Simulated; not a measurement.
# In2Sb: convergence and cost, part 2 of 2

This session on In2Sb sets out to sweep the SCF method.

DFT PBEsol, scalar-relativistic, plane waves, PAW. The steps go on from the part before.

## 5. SCF method set to direct-min

Contents of input.yaml:

```yaml
crystal:
  lattice:
    - [5.3799042018, 0.0, 0.0]
    - [-2.6899521009, 4.6591337087, 0.0]
    - [0.0, 0.0, 6.722552]
  atoms:
    - { symbol: In, position: [0.6666666667, 0.3333333333, 0.25] }
    - { symbol: In, position: [0.3333333333, 0.6666666667, 0.75] }
    - { symbol: In, position: [0.0, 0.0, 0.5] }
    - { symbol: In, position: [0.0, 0.0, 0.0] }
    - { symbol: Sb, position: [0.6666666667, 0.3333333333, 0.75] }
    - { symbol: Sb, position: [0.3333333333, 0.6666666667, 0.25] }
basis:
  ecutwfc: 420
kpoints:
  mp_grid: { grid: [12, 12, 6] }
hamiltonian:
  xc: pbesol
scf:
  occupations: { method: gaussian, width: 0.1 }
  algorithm: direct_min
output:
  forces: true
  stress: true
  eigenvalues: true
```

The run is started by

```
$ dft run input.yaml --threads 1 --pin off --max-ram 2560MiB --backend cpu --events-out ev --progress --plain --runs-dir out
```

Output:

```text
Warning: RAYON_NUM_THREADS=1 ignored (pool sized by the plan → 1); use --threads N
Engine: dft, x86_64-unknown-linux-gnu
Pseudopotentials: kind: paw
Pseudopotential: In, paw, valence charge 13, recommended cutoff 420 eV (normal), In.paw
Pseudopotential: Sb, paw, valence charge 15, recommended cutoff 420 eV (normal), Sb.paw
Functional definition: PBEsol
  exchange = pbesol_x
  correlation = pbesol_c
Crystal: 6 atoms, lattice volume = 168.505 Å³
Basis set: ecut = 420 eV, 3281 PW (Γ), exchange–correlation on 72×72×90 points (8 copies of the dense FFT grid, shifted against one another)
Bands: 50, of which v1, the nominal top of the filled ones, is band 41 counted from 1 (40 counted from 0)
Symmetry: 24 space group operations
Space group: P63/mmc (ITA 194), of the structure as read, at distance tolerance 5.5e-5 Å
k-points: 76 of 864
Non-local potential: In, projectors of the file, l = 0: 2, l = 1: 2, l = 2: 2, l = 3: 2
Non-local potential: Sb, projectors of the file, l = 0: 2, l = 1: 2, l = 2: 2, l = 3: 2
PAW form: soft (Blöchl's): semilocal exchange-correlation on the pseudo side does not see the compensation charge
PAW frozen core: In, regenerated for the run's functional, and the local potential with it (the file was generated under x = pbe(κ = 0.804, μ = 0.2195149727645171), c = pbe(β = 0.06672455060314922))
PAW frozen core: Sb, regenerated for the run's functional, and the local potential with it (the file was generated under x = pbe(κ = 0.804, μ = 0.2195149727645171), c = pbe(β = 0.06672455060314922))
PAW one-centre angular grid: In, 590 points (default); XC on 64 Gauss nodes
PAW one-centre angular grid: Sb, 590 points (default); XC on 64 Gauss nodes
Initial density: superposition of atomic densities (neutral atoms: chi_scale 0, normalization atom), corrected by the library's trained network
Initial wavefunctions: pseudopotential atomic-orbital guess
Functional: x = pbesol(κ = 0.804, μ = 0.12345679012345678), c = pbesol(β = 0.046)
SCF iter   1: F=—  HF=-34917.726953 eV  |F-HF|=—  |Δ(HF+E_count)|=         —  Δρ=3.01e-3  dr2=1.39e-2  ethr=1.77e-3  ⟨swp⟩=7.8  Hψ=16039  notcnv=1
preconditioner: auto → Kerker (q_TF=auto, 2.420 Å⁻¹)  [metal: Δε(μ)=0.013 eV  Ē_g=13.475 eV  σ=0.100 eV  W_gap=0.07  n_scr=40 (ndim 8)  ℏωp=22.5 eV  f_vac=0.000  D(μ)=3.84/eV (n_scr^D=22)]
SCF iter   2: F=—  HF=-34917.727372 eV  |F-HF|=—  |Δ(HF+E_count)|=   4.18e-4  Δρ=2.80e-3  dr2=1.04e-2  ethr=1.70e-5  ⟨swp⟩=4.6  Hψ=13197  notcnv=0  defer=22
iter 3 solved again at ethr=3.00e-7 eV; its pass at ethr=1.27e-5 eV (dr2=2.46e-4 eV) is discarded
SCF iter   3: F=—  HF=-34917.722035 eV  |F-HF|=—  |Δ(HF+E_count)|=   5.34e-3  Δρ=3.07e-4  dr2=2.51e-4  ethr=3.00e-7  ⟨swp⟩=4.4  Hψ=18656  notcnv=0  defer=3
SCF iter   4: F=—  HF=-34917.721933 eV  |F-HF|=—  |Δ(HF+E_count)|=   1.02e-4  Δρ=4.00e-5  dr2=3.63e-6  ethr=3.00e-7  ⟨swp⟩=2.4  Hψ=7023  notcnv=0  defer=1
SCF iter   5: F=—  HF=-34917.721932 eV  |F-HF|=—  |Δ(HF+E_count)|=   5.01e-8  Δρ=9.16e-6  dr2=2.50e-7  ethr=4.42e-9  ⟨swp⟩=4.9  Hψ=10761  notcnv=0  defer=1
SCF iter   6: F=-34917.721932 eV  HF=-34917.721932 eV  |F-HF|=6.86e-9  |Δ(HF+E_count)|=   7.18e-8  Δρ=2.07e-6  dr2=6.20e-9  ethr=3.05e-10  ⟨swp⟩=3.2  Hψ=8238  notcnv=0  defer=1
the search or the solves at the SCF's close seem to have found levels that the self-consistency loop had missed (the run counts 1). By its estimate they hold under 1e-12 electrons; where the run keeps them, the occupations were computed again with them
SCF 1 converged in 6 iterations: F = -34917.721932 eV  dr2 = 6.20e-9
  Residual-converged pass: ⟨swp⟩=4.0  Hψ=10215  notcnv=0  max |occ|·‖R‖ = 6.7e-6 eV (tolerance 6.7e-6 eV)  dr2=4.97e-9  dr2_onsite=1.27e-9  max |Δocc| = 2.5e-9
SCF converged after 6 iterations
Stability not checked: this state was not tested for a lower state beside it, because a direct minimisation reached the state, and no test of it is asked (direct_minimisation; see scf.lower_state_search)
Free energy (F): -34917.721932 eV
Harris-Foulkes:  -34917.721932 eV  (|F-HF|=6.86e-9)
Internal energy: -34917.702698 eV  (E = F + TS)
E sigma→0 (E₀):  -34917.712315 eV
Entropy (-TS):   -0.019234 eV (-3.206 meV/atom)
Fermi energy:    9.692307 eV
--- Per-component energies (eV) ---
  E_band       = -457.635985
  E_kinetic    = 1376.986150
  E_local      = -7484.623034  (includes V_loc(G=0)·N_el)
  E_nonlocal   = 2197.503942
  E_hartree    = 3112.538647
  E_xc         = -1130.057041
  E_vxc        = -593.205255  (∫ρ·V_xc dr)
  E_paw        = -25323.065479  (= ΣΔE_a)
  E_vpaw       = -2179.367747  (= ΣTr[D̂ρ^β])
  E_aug_tail   = 0.000098  (compensation charges beyond the density's cutoff)
  E_ewald      = -7668.593304
  E_core_change = 1.607324  (= ΣΔE_core)
  E_smearing   = -0.019234  (= −TS)
  E_closure    = 0.000000  (closes the sum)
  Σ components = -34917.721932   (vs F -34917.721932, Δ=0.00e0)
--- Forces (eV/Å), atoms counted from 1 ---
  atom   1  In     0.00000000     0.00000000     0.00000000
  atom   2  In    -0.00000000    -0.00000000     0.00000000
  atom   3  In    -0.00000000     0.00000000     0.00000000
  atom   4  In    -0.00000000    -0.00000000     0.00000000
  atom   5  Sb    -0.00000000     0.00000000     0.00000000
  atom   6  Sb    -0.00000000    -0.00000000     0.00000000
  max |Σ_I F_I| component: 1.85e-17 eV/Å
--- Stress (GPa, compression-positive) ---
       -2.082113       0.000000       0.000000
       -0.000000      -2.082113       0.000000
        0.000000       0.000000      -3.504613
  P = ⅓ Tr σ = -2.5563 GPa (-25.563 kbar)
--- Band table (eV; the first three rows and the last of 76) ---
  k-point 0: bands = ["-19.1525", "-19.1525", "-19.1524", "-19.1524", "-19.1081", "-19.1081", "-19.1061", "-19.1061", "-19.0970", "-19.0964", "-4.9507", "-4.9502", "-4.9502", "-4.9050", "-4.9050", "-4.8576", "-4.8324", "-4.8324", "-4.7920", "-4.7920", "-4.7877", "-4.7836", "-4.7836", "-4.7316", "-4.7316", "-4.7190", "-4.7190", "-4.6556", "-4.6556", "-4.6457", "-1.1346", "0.7308", "4.1639", "5.2497", "5.4975", "7.2922", "7.2922", "7.9138", "7.9138", "8.1452", "9.1778", "9.3715", "9.3715", "9.7861", "10.2807", "11.8275", "11.8275", "12.0665", "12.0665", "13.1699"]
  k-point 1: bands = ["-19.1525", "-19.1525", "-19.1524", "-19.1524", "-19.1080", "-19.1080", "-19.1062", "-19.1062", "-19.0969", "-19.0964", "-4.9429", "-4.9429", "-4.9327", "-4.9017", "-4.9017", "-4.8540", "-4.8396", "-4.8396", "-4.8165", "-4.8165", "-4.7893", "-4.7623", "-4.7623", "-4.7323", "-4.7323", "-4.7153", "-4.7153", "-4.6645", "-4.6593", "-4.6593", "-1.0536", "0.5184", "4.2675", "5.2021", "5.8372", "7.3613", "7.3613", "7.7624", "7.9527", "7.9527", "9.0208", "9.2765", "9.2765", "9.7739", "10.9031", "10.9031", "11.3017", "12.2448", "13.1535", "13.1535"]
  k-point 2: bands = ["-19.1525", "-19.1525", "-19.1524", "-19.1524", "-19.1076", "-19.1076", "-19.1066", "-19.1066", "-19.0967", "-19.0965", "-4.9230", "-4.9230", "-4.8935", "-4.8935", "-4.8865", "-4.8577", "-4.8577", "-4.8460", "-4.8432", "-4.8432", "-4.7912", "-4.7461", "-4.7461", "-4.7343", "-4.7343", "-4.7143", "-4.7031", "-4.7031", "-4.6698", "-4.6698", "-0.8139", "0.0529", "4.4945", "5.0383", "6.6982", "7.4362", "7.5534", "7.5534", "7.9739", "7.9739", "8.3935", "9.1910", "9.1910", "9.8314", "10.0584", "10.0584", "11.8128", "12.7147", "14.4876", "14.4876"]
  k-point 75: bands = ["-19.1525", "-19.1525", "-19.1525", "-19.1525", "-19.1072", "-19.1072", "-19.1072", "-19.1072", "-19.0963", "-19.0963", "-4.9005", "-4.9005", "-4.8707", "-4.8707", "-4.8352", "-4.8352", "-4.8195", "-4.8195", "-4.8191", "-4.8191", "-4.7907", "-4.7907", "-4.7580", "-4.7580", "-4.7503", "-4.7503", "-4.7260", "-4.7260", "-4.7176", "-4.7176", "0.4981", "0.4981", "3.3908", "3.3908", "3.6003", "3.6003", "9.1639", "9.1639", "9.2451", "9.2451", "9.8116", "9.8116", "10.5101", "10.5101", "11.4595", "11.4595", "12.0327", "12.0327", "14.9189", "14.9189"]
```

Wall time 4 min (1 thread of Intel Xeon at 2.50GHz (Skylake/Cascade Lake), shared host); peak memory 1.6 GiB.

This run gives -5819.6187 eV/atom at zero smearing, pressure -2.56 GPa and no gap on the mesh.

## 6. SCF method: davidson

input.yaml: that of step 5 with these lines changed.

```diff
@@ -20,3 +20,3 @@
   occupations: { method: gaussian, width: 0.1 }
-  algorithm: direct_min
+  eigensolver: { kind: davidson }
 output:
```

The run is started by

```
$ dft run input.yaml --threads 1 --pin off --max-ram 2560MiB --backend cpu --events-out ev --progress --plain --runs-dir out
```

Output:

```text
Warning: RAYON_NUM_THREADS=1 ignored (pool sized by the plan → 1); use --threads N
[... 7 set-up lines as earlier in the session ...]
Crystal: 6 atoms, lattice volume = 168.505 Å³
Basis set: ecut = 420 eV, 3281 PW (Γ), exchange–correlation on 72×72×90 points (8 copies of the dense FFT grid, shifted against one another)
Bands: 50, of which v1, the nominal top of the filled ones, is band 41 counted from 1 (40 counted from 0)
[... 2 set-up lines as earlier in the session ...]
k-points: 76 of 864
[... 10 set-up lines as earlier in the session ...]
SCF iter   1: F=—  HF=-34917.726954 eV  |F-HF|=—  |Δ(HF+E_count)|=         —  Δρ=3.01e-3  dr2=1.39e-2  ethr=1.77e-3  ⟨swp⟩=7.8  Hψ=16039  notcnv=1
preconditioner: auto → Kerker (q_TF=auto, 2.420 Å⁻¹)  [metal: Δε(μ)=0.013 eV  Ē_g=13.475 eV  σ=0.100 eV  W_gap=0.07  n_scr=40 (ndim 8)  ℏωp=22.5 eV  f_vac=0.000  D(μ)=3.84/eV (n_scr^D=22)]
SCF iter   2: F=—  HF=-34917.722691 eV  |F-HF|=—  |Δ(HF+E_count)|=   4.26e-3  Δρ=1.20e-3  dr2=2.86e-3  ethr=1.70e-5  ⟨swp⟩=4.2  Hψ=10414  notcnv=0  defer=41
SCF iter   3: F=—  HF=-34917.721964 eV  |F-HF|=—  |Δ(HF+E_count)|=   7.28e-4  Δρ=3.97e-4  dr2=3.86e-4  ethr=3.49e-6  ⟨swp⟩=3.4  Hψ=8880  notcnv=0  defer=15
iter 4 solved again at ethr=3.55e-9 eV; its pass at ethr=4.70e-7 eV (dr2=2.91e-6 eV) is discarded
SCF iter   4: F=—  HF=-34917.721932 eV  |F-HF|=—  |Δ(HF+E_count)|=   3.11e-5  Δρ=4.55e-5  dr2=2.51e-6  ethr=3.55e-9  ⟨swp⟩=5.1  Hψ=22575  notcnv=0  defer=3
eigensolver tolerance schedule: the retry pair's looser diagonalisation over-reported the residual by 0.16 of it (diagonalisation noise at 0.16 of the residual, at the tolerance the schedule requests for it); recorded, not acted on — ethr = c·dr2/N_el stays at c = 1.0e-1
SCF iter   5: F=—  HF=-34917.721933 eV  |F-HF|=—  |Δ(HF+E_count)|=   1.20e-7  Δρ=1.87e-5  dr2=6.40e-7  ethr=3.06e-9  ⟨swp⟩=3.1  Hψ=8545  notcnv=0  defer=2
SCF iter   6: F=-34917.721932 eV  HF=-34917.721932 eV  |F-HF|=1.74e-8  |Δ(HF+E_count)|=   1.22e-7  Δρ=4.76e-6  dr2=6.26e-8  ethr=7.80e-10  ⟨swp⟩=3.5  Hψ=8549  notcnv=0  defer=1
the search or the solves at the SCF's close seem to have found levels that the self-consistency loop had missed (the run counts 1). By its estimate they hold under 1e-12 electrons; where the run keeps them, the occupations were computed again with them
SCF 1 converged in 6 iterations: F = -34917.721932 eV  dr2 = 6.26e-8
  Residual-converged pass: ⟨swp⟩=4.0  Hψ=9622  notcnv=0  max |occ|·‖R‖ = 6.6e-6 eV (tolerance 6.7e-6 eV)  dr2=5.65e-8  dr2_onsite=4.54e-9  max |Δocc| = 7.6e-9
SCF converged after 6 iterations
Free energy (F): -34917.721932 eV
Harris-Foulkes:  -34917.721932 eV  (|F-HF|=1.74e-8)
Internal energy: -34917.702698 eV  (E = F + TS)
E sigma→0 (E₀):  -34917.712315 eV
Entropy (-TS):   -0.019234 eV (-3.206 meV/atom)
Fermi energy:    9.692333 eV
--- Per-component energies (eV) ---
  E_band       = -457.630414
  E_kinetic    = 1376.986437
  E_local      = -7484.615822  (includes V_loc(G=0)·N_el)
  E_nonlocal   = 2197.500798
  E_hartree    = 3112.532959
  E_xc         = -1130.057230
  E_vxc        = -593.205541  (∫ρ·V_xc dr)
  E_paw        = -25323.063957  (= ΣΔE_a)
  E_vpaw       = -2179.366508  (= ΣTr[D̂ρ^β])
  E_aug_tail   = 0.000098  (compensation charges beyond the density's cutoff)
  E_ewald      = -7668.593304
  E_core_change = 1.607324  (= ΣΔE_core)
  E_smearing   = -0.019234  (= −TS)
  E_closure    = 0.000000  (closes the sum)
  Σ components = -34917.721932   (vs F -34917.721932, Δ=0.00e0)
--- Forces (eV/Å), atoms counted from 1 ---
  atom   1  In     0.00000000     0.00000000     0.00000000
  atom   2  In     0.00000000    -0.00000000     0.00000000
  atom   3  In    -0.00000000     0.00000000     0.00000000
  atom   4  In     0.00000000     0.00000000    -0.00000000
  atom   5  Sb     0.00000000     0.00000000     0.00000000
  atom   6  Sb     0.00000000    -0.00000000     0.00000000
  max |Σ_I F_I| component: 4.63e-18 eV/Å
--- Stress (GPa, compression-positive) ---
       -2.082111      -0.000000       0.000000
       -0.000000      -2.082111       0.000000
        0.000000       0.000000      -3.504674
  P = ⅓ Tr σ = -2.5563 GPa (-25.563 kbar)
--- Band table (eV; the first three rows and the last of 76) ---
  k-point 0: bands = ["-19.1524", "-19.1524", "-19.1523", "-19.1523", "-19.1081", "-19.1081", "-19.1060", "-19.1060", "-19.0969", "-19.0963", "-4.9507", "-4.9501", "-4.9501", "-4.9049", "-4.9049", "-4.8574", "-4.8322", "-4.8322", "-4.7920", "-4.7920", "-4.7875", "-4.7834", "-4.7834", "-4.7316", "-4.7316", "-4.7189", "-4.7189", "-4.6555", "-4.6555", "-4.6458", "-1.1346", "0.7308", "4.1639", "5.2497", "5.4975", "7.2922", "7.2922", "7.9138", "7.9138", "8.1453", "9.1778", "9.3715", "9.3715", "9.7861", "10.2807", "11.8275", "11.8275", "12.0666", "12.0666", "13.1699"]
  k-point 1: bands = ["-19.1524", "-19.1524", "-19.1523", "-19.1523", "-19.1079", "-19.1079", "-19.1061", "-19.1061", "-19.0968", "-19.0963", "-4.9428", "-4.9428", "-4.9327", "-4.9016", "-4.9016", "-4.8538", "-4.8395", "-4.8395", "-4.8164", "-4.8164", "-4.7891", "-4.7623", "-4.7623", "-4.7323", "-4.7323", "-4.7152", "-4.7152", "-4.6645", "-4.6592", "-4.6592", "-1.0536", "0.5184", "4.2675", "5.2021", "5.8372", "7.3613", "7.3613", "7.7624", "7.9527", "7.9527", "9.0208", "9.2765", "9.2765", "9.7740", "10.9031", "10.9031", "11.3017", "12.2448", "13.1535", "13.1535"]
  k-point 2: bands = ["-19.1524", "-19.1524", "-19.1523", "-19.1523", "-19.1075", "-19.1075", "-19.1065", "-19.1065", "-19.0966", "-19.0964", "-4.9230", "-4.9230", "-4.8935", "-4.8935", "-4.8865", "-4.8575", "-4.8575", "-4.8458", "-4.8431", "-4.8431", "-4.7910", "-4.7460", "-4.7460", "-4.7343", "-4.7343", "-4.7144", "-4.7030", "-4.7030", "-4.6698", "-4.6698", "-0.8139", "0.0529", "4.4945", "5.0383", "6.6982", "7.4362", "7.5534", "7.5534", "7.9739", "7.9739", "8.3935", "9.1910", "9.1910", "9.8315", "10.0585", "10.0585", "11.8129", "12.7147", "14.4876", "14.4876"]
  k-point 75: bands = ["-19.1524", "-19.1524", "-19.1524", "-19.1524", "-19.1071", "-19.1071", "-19.1071", "-19.1071", "-19.0962", "-19.0962", "-4.9004", "-4.9004", "-4.8706", "-4.8706", "-4.8351", "-4.8351", "-4.8194", "-4.8194", "-4.8189", "-4.8189", "-4.7908", "-4.7908", "-4.7580", "-4.7580", "-4.7502", "-4.7502", "-4.7259", "-4.7259", "-4.7175", "-4.7175", "0.4982", "0.4982", "3.3909", "3.3909", "3.6003", "3.6003", "9.1639", "9.1639", "9.2452", "9.2452", "9.8117", "9.8117", "10.5101", "10.5101", "11.4595", "11.4595", "12.0327", "12.0327", "14.9189", "14.9189"]
```

Wall time 1.8 min (1 thread of Intel Xeon at 2.50GHz (Skylake/Cascade Lake), shared host); peak memory 0.66 GiB.

This run gives -5819.6187 eV/atom at zero smearing, pressure -2.56 GPa and no gap on the mesh.

## 7. The sweep of the SCF method side by side

Broyden and MSR1 are mixers and start from plain atomic densities here; direct minimisation and the Davidson eigensolver start from the program's default start, so the two pairs are not like for like.

```csv
SCF method,converged,SCF cycles,energy above the lowest (meV/atom),CPU time
broyden,yes,9,0.00,72 s
msr1,yes,8,0.00,74 s
direct-min,yes,6,0.00,4 min
davidson,yes,6,0.00,1.8 min
```

The times were taken beside other jobs on the same host; read them as orders of magnitude.

Residual dr2 (eV) at cycles 1, 3, 5 and 9:

| SCF method | 1 | 3 | 5 | 9 |
| --- | --- | --- | --- | --- |
| broyden | 6.7e-01 | 1.5e-02 | 4.1e-04 | 3.0e-08 |
| msr1 | 6.7e-01 | 1.4e-02 | 7.4e-05 | done |
| direct-min | 1.4e-02 | 2.5e-04 | 2.5e-07 | done |
| davidson | 1.4e-02 | 3.9e-04 | 6.4e-07 | done |

## 8. Outcome

The summary covers parts 1 to 2.

| quantity | value |
| --- | --- |
| fewest cycles, SCF method | 6 with direct-min and davidson |

What this shows: Cycles by SCF method: 6 for direct-min and davidson, up to 9 for broyden. Cycles differ in cost: the least time, 72 s, goes to broyden, and the two pairs had different starts. The converged energies agree, as they must where the state is the same. Spin-orbit coupling is left out for Sb.
